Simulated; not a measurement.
**Mg2Sn: stress in a strained cell**

Aim: deform Mg2Sn (equal xx and yy strain of -1 %) and compute stress, forces and field gradients with LAPW, PAW and all-electron datasets made for the crystal.

Method: DFT LDA, scalar-relativistic.

### 1 The system as given

It takes space group Fm-3m (No. 225, cubic). Conventional cell: a = 6.759 Å, b = 6.759 Å, c = 6.759 Å, α = 90.00°, β = 90.00°, γ = 90.00°. Around Mg (site symmetry -43m) lie 4 Sn at 2.93 Å. Sn (site symmetry m-3m) is surrounded by 8 Mg at 2.93 Å.

Structure file:

```xyz
3
Lattice="0.0000 3.3795 3.3795 3.3795 0.0000 3.3795 3.3795 3.3795 0.0000" Properties=species:S:1:pos:R:3 pbc="T T T"
Mg    1.6898    1.6898    1.6898
Mg    5.0693    5.0693    5.0693
Sn    0.0000    0.0000    0.0000
```

Atoms are numbered in the order of the input: Mg1, Mg2, Sn3.

### 2 The deformed structure

Space group Fm-3m before, I4/mmm after.

### 3 All-electron LAPW

input.yaml

```yaml
crystal:
  lattice:
    - [0.0, 3.345705, 3.3795]
    - [3.345705, 0.0, 3.3795]
    - [3.345705, 3.345705, 0.0]
  atoms:
    - { symbol: Mg, position: [0.25, 0.25, 0.25] }
    - { symbol: Mg, position: [0.75, 0.75, 0.75] }
    - { symbol: Sn, position: [0.0, 0.0, 0.0] }
kpoints:
  mp_grid: { grid: [11, 11, 11] }
  band_path:
    path:
      - [0.0, 0.0, 0.0]
      - [0.0, 0.5, 0.5]
      - [0.25, 0.75, 0.5]
      - [0.0, 0.5, 0.0]
      - [0.0, 0.0, 0.0]
      - [0.5, 0.5, 0.0]
      - [0.3725125, 0.6274875, 0.0]
      - [-0.3725125, 0.3725125, 0.0]
      - [0.0, 0.0, 0.0]
    npoints: 5
scf:
  occupations: { method: fermi_dirac, width: 0.08 }
hamiltonian:
  xc: lda
  pseudopotentials: { kind: all_electron, lapw: { basis_error: 0.0005 } }
output:
  forces: true
  stress: true
  eigenvalues: true
```

Run with:

```bash
$ dft run input.yaml --threads 1 --pin off --max-ram 4096MiB --backend cpu --events-out ev --progress --plain --runs-dir out
```

The program printed:

```text
LAPW: plane waves up to 7.281 Å⁻¹, error target 5.0e-4 eV per atom; small_component_spin mean_spin; Mg in spheres of 1.319 Å, 10 of its electrons in bands, Dirac shells []; Sn in spheres of 1.589 Å, 22 of its electrons in bands, Dirac shells []
Engine: dft
Pseudopotentials: kind: all_electron
Pseudopotential: Mg, LAPW, valence charge 10, Koelling and Harmon's equation, gaussian nucleus
Pseudopotential: Sn, LAPW, valence charge 22, Koelling and Harmon's equation, gaussian nucleus
Functional definition: SPW92
  exchange = slater_x
  correlation = pw_c
Crystal: 3 atoms, lattice volume = 75.659 Å³
Basis set: ecut = 201.99207524085833 eV, 531 PW (Γ), exchange–correlation at level 2
Bands: 26, of which v1, the nominal top of the filled ones, is band 21 counted from 1 (20 counted from 0)
Symmetry: 16 space group operations
Space group: I4/mmm (ITA 139), of the structure as read, at distance tolerance 4.2e-5 Å
k-points: 126 of 1331
Non-local potential: Mg, projectors of the file, none
Non-local potential: Sn, projectors of the file, none
Initial density: superposition of atomic densities (chi_scale 0.1, normalization cell, long waves kept (reshape's long-wave potential 0.00 eV rms))
Initial wavefunctions: plane waves of lowest kinetic energy (no species holds an atomic orbital)
Functional: x = slater, c = lda
iter 1 solved again at ethr=2.57e-3 eV; its pass at ethr=1.00e-1 eV (dr2=1.08e0 eV) is discarded
SCF iter   1: F=—  HF=-178804.475519 eV  |F-HF|=—  |Δ(HF+E_count)|=         —  Δρ=2.38e-2  dr2=1.08e0  ethr=2.57e-3  ⟨swp⟩=2.0  Hψ=22130  notcnv=0
preconditioner: auto → none  [insulator: Δε(μ)=0.385 eV  Ē_g=7.640 eV  σ=0.080 eV  W_gap=0.83  n_scr=14 (ndim 8)  ℏωp=12.1 eV  f_vac=0.019  D(μ)=0.03/eV (n_scr^D=0)  ε∞_Penn≈3.5]
iter 2 solved again at ethr=9.32e-5 eV; its pass at ethr=2.57e-3 eV (dr2=3.91e-2 eV) is discarded
SCF iter   2: F=—  HF=-178804.138770 eV  |F-HF|=—  |Δ(HF+E_count)|=   3.37e-1  Δρ=6.03e-3  dr2=3.91e-2  ethr=9.32e-5  ⟨swp⟩=2.0  Hψ=16724  notcnv=0
SCF iter   3: F=—  HF=-178804.122710 eV  |F-HF|=—  |Δ(HF+E_count)|=   1.61e-2  Δρ=2.37e-3  dr2=7.28e-3  ethr=9.31e-5  ⟨swp⟩=2.0  Hψ=9363  notcnv=0
SCF iter   4: F=—  HF=-178804.120673 eV  |F-HF|=—  |Δ(HF+E_count)|=   2.04e-3  Δρ=5.63e-4  dr2=1.67e-4  ethr=1.73e-5  ⟨swp⟩=2.0  Hψ=9363  notcnv=0
SCF iter   5: F=—  HF=-178804.120567 eV  |F-HF|=—  |Δ(HF+E_count)|=   1.05e-4  Δρ=6.81e-5  dr2=2.76e-6  ethr=3.97e-7  ⟨swp⟩=2.1  Hψ=9371  notcnv=0
SCF iter   6: F=—  HF=-178804.120568 eV  |F-HF|=—  |Δ(HF+E_count)|=   5.64e-7  Δρ=9.93e-6  dr2=6.58e-8  ethr=6.58e-9  ⟨swp⟩=2.4  Hψ=9456  notcnv=0
SCF iter   7: F=-178804.120568 eV  HF=-178804.120568 eV  |F-HF|=3.20e-10  |Δ(HF+E_count)|=   4.33e-8  Δρ=1.35e-6  dr2=1.09e-9  ethr=1.57e-10  ⟨swp⟩=2.8  Hψ=9554  notcnv=0
SCF 1 converged in 7 iterations: F = -178804.120568 eV  dr2 = 1.09e-9
NSCF: frozen V_eff on 41 k-points
SCF converged after 7 iterations
Free energy (F): -178804.120568 eV
Harris-Foulkes:  -178804.120568 eV  (|F-HF|=3.20e-10)
Internal energy: -178804.113862 eV  (E = F + TS)
E sigma→0 (E₀):  -178804.117215 eV
Entropy (-TS):   -0.006706 eV (-2.235 meV/atom)
Fermi energy:    7.873129 eV
--- Per-component energies (eV) ---
  E_band       = -1493.364331
  E_kinetic    = 187444.309103
  E_xc         = -5201.468649
  E_electrostatic = -361046.954316  (all electrons and nuclei)
  E_smearing   = -0.006706  (= −TS)
  E_closure    = 0.000000  (closes the sum)
  E_atoms      = -178795.403466  (free atoms, spherical and without spin; not in F)
  Σ components = -178804.120568   (vs F -178804.120568, Δ=0.00e0)
  Basis errors (estimates in eV, not in F): energy 1.8e-4 per atom: plane waves 1.7e-4 (9.7e-5 summed), levels above the bands 8.0e-27, relativity 1.2e-9, radial functions 4.7e-6, core shells 6.7e-10; eigenvalues (radial functions only) 5.1e-7; not estimated: angular momenta, meshes, grids; target (lapw.basis_error) 5.0e-4; muffin-tin radii Mg 1.319 Å, Sn 1.589 Å
--- Forces (eV/Å), atoms counted from 1 ---
  atom   1  Mg    -0.00000000     0.00000000     0.00000000
  atom   2  Mg     0.00000000    -0.00000000     0.00000000
  atom   3  Sn    -0.00000000     0.00000000    -0.00000000
  max |Σ_I F_I| component: 8.67e-19 eV/Å
--- Stress (GPa, compression-positive) ---
       -0.809203       0.000000       0.000000
        0.000000      -0.809203       0.000000
        0.000000       0.000000      -1.304143
  P = ⅓ Tr σ = -0.9742 GPa (-9.742 kbar)
--- Band table (eV; the first three rows and the last of 126) ---
  k-point 0: bands = ["-120.5885", "-76.5043", "-76.5029", "-76.5029", "-67.9052", "-67.9038", "-35.3269", "-35.3269", "-35.3254", "-35.3186", "-35.3186", "-35.3183", "-12.9842", "-12.9842", "-12.9822", "-12.9436", "-12.9412", "-1.3383", "7.8724", "7.9169", "7.9169", "9.2933", "10.0910", "10.0910", "10.1465", "11.9190"]
  k-point 1: bands = ["-120.5885", "-76.5043", "-76.5029", "-76.5029", "-67.9052", "-67.9038", "-35.3267", "-35.3267", "-35.3252", "-35.3188", "-35.3187", "-35.3185", "-12.9841", "-12.9839", "-12.9820", "-12.9436", "-12.9411", "-1.2701", "7.0666", "7.7771", "7.8099", "9.5239", "10.2629", "10.2935", "10.4454", "12.4173"]
  k-point 2: bands = ["-120.5885", "-76.5043", "-76.5029", "-76.5029", "-67.9051", "-67.9039", "-35.3262", "-35.3262", "-35.3248", "-35.3193", "-35.3192", "-35.3189", "-12.9839", "-12.9832", "-12.9813", "-12.9434", "-12.9410", "-1.0709", "5.8188", "7.5409", "7.5828", "9.2146", "10.5684", "10.5775", "11.5320", "12.3204"]
  k-point 125: bands = ["-120.5885", "-76.5043", "-76.5029", "-76.5029", "-67.9048", "-67.9042", "-35.3274", "-35.3274", "-35.3272", "-35.3181", "-35.3181", "-35.3167", "-12.9859", "-12.9774", "-12.9773", "-12.9457", "-12.9380", "0.4390", "3.2594", "5.4180", "5.8630", "7.9901", "8.5113", "14.7449", "14.8022", "14.8483"]
```

Run time: 42 s. Hardware: 1 thread of Arm Neoverse V1, shared host; peak memory 0.64 GiB.

In short: pressure -0.97 GPa; no gap.

### 4 Frozen-core PAW

input.yaml

```yaml
crystal:
  lattice:
    - [0.0, 3.345705, 3.3795]
    - [3.345705, 0.0, 3.3795]
    - [3.345705, 3.345705, 0.0]
  atoms:
    - { symbol: Mg, position: [0.25, 0.25, 0.25] }
    - { symbol: Mg, position: [0.75, 0.75, 0.75] }
    - { symbol: Sn, position: [0.0, 0.0, 0.0] }
kpoints:
  mp_grid: { grid: [11, 11, 11] }
scf:
  occupations: { method: fermi_dirac, width: 0.08 }
hamiltonian:
  xc: lda
  pseudopotentials: { kind: paw }
output:
  forces: true
  stress: true
  eigenvalues: true
  efg: { contact_densities: true }
  write_density: true
  write_potential: true
  elf: true
  volumetric_format: npy
```

Run with:

```bash
$ dft run input.yaml --threads 1 --pin off --max-ram 4096MiB --backend cpu --events-out ev --progress --plain --runs-dir out
```

The program printed:

```text
Sn: output.efg is read without spin–orbit coupling, which moves field gradients at and beside such atoms by some per cent and up to a factor of two; PAW files take it under magnetization.noncollinear and magnetization.spin_orbit
[... 1 set-up line as earlier in the session ...]
Pseudopotentials: kind: paw
Pseudopotential: Mg, paw, valence charge 10, recommended cutoff 420 eV (normal)
Pseudopotential: Sn, paw, valence charge 14, recommended cutoff 420 eV (normal)
[... 3 set-up lines as earlier in the session ...]
Crystal: 3 atoms, lattice volume = 75.659 Å³
Basis set: ecut = 420 eV, 1459 PW (Γ)
Bands: 21, of which v1, the nominal top of the filled ones, is band 17 counted from 1 (16 counted from 0)
[... 2 set-up lines as earlier in the session ...]
k-points: 126 of 1331
Non-local potential: Mg, projectors of the file, l = 0: 3, l = 1: 2, l = 2: 1
Non-local potential: Sn, projectors of the file, l = 0: 2, l = 1: 2, l = 2: 2, l = 3: 2
PAW form: soft (Blöchl's): semilocal exchange-correlation on the pseudo side does not see the compensation charge
PAW frozen core: Mg, regenerated for the run's functional, and the local potential with it (the file was generated under x = pbe(κ = 0.804, μ = 0.2195149727645171), c = pbe(β = 0.06672455060314922))
PAW frozen core: Sn, regenerated for the run's functional, and the local potential with it (the file was generated under x = pbe(κ = 0.804, μ = 0.2195149727645171), c = pbe(β = 0.06672455060314922))
PAW one-centre angular grid: Mg, 110 points (default); XC on 64 Gauss nodes
PAW one-centre angular grid: Sn, 590 points (default); XC on 64 Gauss nodes
Initial density: superposition of atomic densities (neutral atoms: chi_scale 0, normalization atom), corrected by the library's trained network
Initial wavefunctions: pseudopotential atomic-orbital guess
[... 1 set-up line as earlier in the session ...]
SCF iter   1: F=—  HF=-9683.461615 eV  |F-HF|=—  |Δ(HF+E_count)|=         —  Δρ=7.62e-3  dr2=2.48e-2  ethr=1.77e-3  ⟨swp⟩=6.1  Hψ=13244  notcnv=0
preconditioner: auto → Kerker (q_TF=auto, 2.388 Å⁻¹)  [metal: Δε(μ)=0.032 eV  Ē_g=6.821 eV  σ=0.080 eV  W_gap=0.10  n_scr=14 (ndim 8)  ℏωp=12.1 eV  f_vac=0.041  D(μ)=0.34/eV (n_scr^D=0)]
SCF iter   2: F=—  HF=-9683.451944 eV  |F-HF|=—  |Δ(HF+E_count)|=   9.67e-3  Δρ=3.81e-3  dr2=9.46e-3  ethr=7.30e-5  ⟨swp⟩=2.1  Hψ=5778  notcnv=0
SCF iter   3: F=—  HF=-9683.450190 eV  |F-HF|=—  |Δ(HF+E_count)|=   1.75e-3  Δρ=1.02e-3  dr2=1.56e-3  ethr=2.78e-5  ⟨swp⟩=2.0  Hψ=4541  notcnv=0
SCF iter   4: F=—  HF=-9683.449965 eV  |F-HF|=—  |Δ(HF+E_count)|=   2.24e-4  Δρ=2.52e-4  dr2=1.32e-4  ethr=4.59e-6  ⟨swp⟩=2.0  Hψ=3009  notcnv=0
SCF iter   5: F=—  HF=-9683.449971 eV  |F-HF|=—  |Δ(HF+E_count)|=   5.32e-6  Δρ=1.45e-4  dr2=2.60e-5  ethr=3.88e-7  ⟨swp⟩=2.0  Hψ=3783  notcnv=0
SCF iter   6: F=—  HF=-9683.449971 eV  |F-HF|=—  |Δ(HF+E_count)|=   3.81e-7  Δρ=5.57e-5  dr2=5.44e-6  ethr=7.64e-8  ⟨swp⟩=2.0  Hψ=3306  notcnv=0
SCF iter   7: F=-9683.449971 eV  HF=-9683.449971 eV  |F-HF|=3.22e-8  |Δ(HF+E_count)|=   4.53e-8  Δρ=8.88e-6  dr2=8.01e-8  ethr=2.94e-10  ⟨swp⟩=8.2  Hψ=18021  notcnv=0
SCF 1 converged in 7 iterations: F = -9683.449971 eV  dr2 = 8.01e-8
SCF converged after 7 iterations
Free energy (F): -9683.449971 eV
Harris-Foulkes:  -9683.449971 eV  (|F-HF|=3.22e-8)
Internal energy: -9683.443250 eV  (E = F + TS)
E sigma→0 (E₀):  -9683.446610 eV
Entropy (-TS):   -0.006721 eV (-2.240 meV/atom)
Fermi energy:    6.962745 eV
--- Per-component energies (eV) ---
  E_band       = -824.491490
  E_kinetic    = 341.627730
  E_local      = -4363.927438  (includes V_loc(G=0)·N_el)
  E_nonlocal   = 165.155939
  E_hartree    = 1811.259229
  E_xc         = -436.336564
  E_vxc        = -173.281297  (∫ρ·V_xc dr)
  E_paw        = -4539.604247  (= ΣΔE_a)
  E_vpaw       = -416.602577  (= ΣTr[D̂ρ^β])
  E_aug_tail   = 0.000001  (compensation charges beyond the density's cutoff)
  E_ewald      = -2662.343756
  E_core_change = 0.725857  (= ΣΔE_core)
  E_smearing   = -0.006721  (= −TS)
  E_closure    = 0.000000  (closes the sum)
  Σ components = -9683.449971   (vs F -9683.449971, Δ=0.00e0)
--- Forces (eV/Å), atoms counted from 1 ---
  atom   1  Mg    -0.00000000     0.00000000     0.00000000
  atom   2  Mg     0.00000000    -0.00000000     0.00000000
  atom   3  Sn    -0.00000000     0.00000000     0.00000000
  max |Σ_I F_I| component: 6.94e-18 eV/Å
--- Stress (GPa, compression-positive) ---
       -0.828938       0.000000       0.000000
        0.000000      -0.828938       0.000000
        0.000000       0.000000      -1.323655
  P = ⅓ Tr σ = -0.9938 GPa (-9.938 kbar)
--- PAW observables at the nuclei: V_zz in 10²¹ V/m², potentials from the cell's mean, atoms counted from 1 ---
  atom   1  Mg V_zz =    +0.003428   η = 0.0000   by run symmetry: allowed
            electrostatic potential = -1099.983678 V   contact ρ = 7716.597705 e/Å³
  atom   2  Mg V_zz =    +0.003428   η = 0.0000   by run symmetry: allowed
            electrostatic potential = -1099.983678 V   contact ρ = 7716.597705 e/Å³
  atom   3  Sn V_zz =    +0.420514   η = 0.0000   by run symmetry: allowed
            electrostatic potential = -8169.197935 V   contact ρ = 1231433.161617 e/Å³
--- Band table (eV; the first three rows and the last of 126) ---
  k-point 0: bands = ["-68.8225", "-68.8211", "-36.2520", "-36.2520", "-36.2505", "-36.2438", "-36.2438", "-36.2435", "-13.9119", "-13.9119", "-13.9097", "-13.8715", "-13.8688", "-2.2478", "6.9625", "7.0070", "7.0070", "8.3822", "9.1788", "9.1788", "9.2344"]
  k-point 1: bands = ["-68.8225", "-68.8211", "-36.2519", "-36.2519", "-36.2504", "-36.2439", "-36.2439", "-36.2436", "-13.9118", "-13.9116", "-13.9095", "-13.8714", "-13.8687", "-2.1796", "6.1567", "6.8672", "6.9000", "8.6124", "9.3507", "9.3814", "9.5336"]
  k-point 2: bands = ["-68.8224", "-68.8212", "-36.2514", "-36.2514", "-36.2500", "-36.2445", "-36.2444", "-36.2440", "-13.9116", "-13.9109", "-13.9089", "-13.8713", "-13.8686", "-1.9803", "4.9091", "6.6309", "6.6729", "8.3030", "9.6563", "9.6655", "10.6199"]
  k-point 125: bands = ["-68.8221", "-68.8215", "-36.2526", "-36.2526", "-36.2524", "-36.2433", "-36.2433", "-36.2419", "-13.9134", "-13.9052", "-13.9050", "-13.8735", "-13.8656", "-0.4703", "2.3505", "4.5083", "4.9532", "7.0793", "7.6006", "13.8316", "13.8905"]
```

Run time: 16 s. Hardware: 1 thread of Arm Neoverse V1, shared host; peak memory 0.47 GiB.

Read from it: pressure -0.99 GPa; no gap; Vzz Mg1 0 (by symmetry or below 0.004), Sn3 0.42 (η = 0.00) (10²¹ V/m²).

The fields are shown in the conventional cell of this run's space group, carried over from its grid by interpolation.

Density in a lattice plane of the grid's cell (edges 4.73 and 6.76 Å, at 0.000 of the third edge), which holds Mg and Sn.

Values in e/Å³, 12 rows by 8 columns:
```
 4.10  1.19  0.27  0.13  0.10  0.13  0.27  1.19
 0.38  0.27  0.17  0.27  3.25  0.27  0.17  0.27
 0.11  0.10  0.10  1.73 29.01  1.73  0.10  0.10
 0.04  0.04  0.06  0.23  3.25  0.23  0.06  0.04
 0.02  0.02  0.04  0.07  0.10  0.07  0.04  0.02
 0.01  0.02  0.04  0.07  0.09  0.07  0.04  0.02
 0.02  0.02  0.04  0.07  0.10  0.07  0.04  0.02
 0.04  0.04  0.06  0.23  3.25  0.23  0.06  0.04
 0.11  0.10  0.10  1.73 29.01  1.73  0.10  0.10
 0.38  0.27  0.17  0.27  3.25  0.27  0.17  0.27
 4.10  1.19  0.27  0.13  0.10  0.13  0.27  1.19
16.59  3.44  0.33  0.13  0.09  0.13  0.33  3.44
```
Columns run along the first of these edges and rows up along the second, over one cell in 8 and 12 even steps from the bottom left corner. Atoms in the plane (fractional): Mg at (0.50, 0.75), Mg at (0.50, 0.25), Sn at (0.00, 0.00).

ELF in the same plane.

Ten even steps from ' ' (0.00) to '@' (0.65):
```
    --++##@@%%++==++%%@@##++--  
::--==**@@@@==......==@@@@**==--
++++**%%@@==  ::--::  ==@@%%**++
####%%@@**..--**++**--..**@@%%##
########--..++++::++++..--######
========::  ==**++**==  ::======
....::::..    ::--::    ..::::..
      ....::..........::....    
      ....----======----....    
        ..--==++++++==--..      
      ....----======----....    
      ....::..........::....    
....::::..    ::--::    ..::::..
========::  ==**++**==  ::======
########--..++++::++++..--######
####%%@@**..--**++**--..**@@%%##
++++**%%@@==  ::--::  ==@@%%**++
::--==**@@@@==......==@@@@**==--
    --++##@@%%++==++%%@@##++--  
    ..==**@@%%**++**%%@@**==..  
```
Columns run along the first of these edges and rows up along the second, over one cell in 16 and 20 even steps from the bottom left corner. Atoms in the plane (fractional): Mg at (0.50, 0.75), Mg at (0.50, 0.25), Sn at (0.00, 0.00).

Both are smooth fields of the valence electrons: close to the nuclei they are not physical.

Maxima of ELF outside the ion cores: 0.66 on the Mg–Sn line, 1.5 Å from Mg.

[end of part 1 of 2]
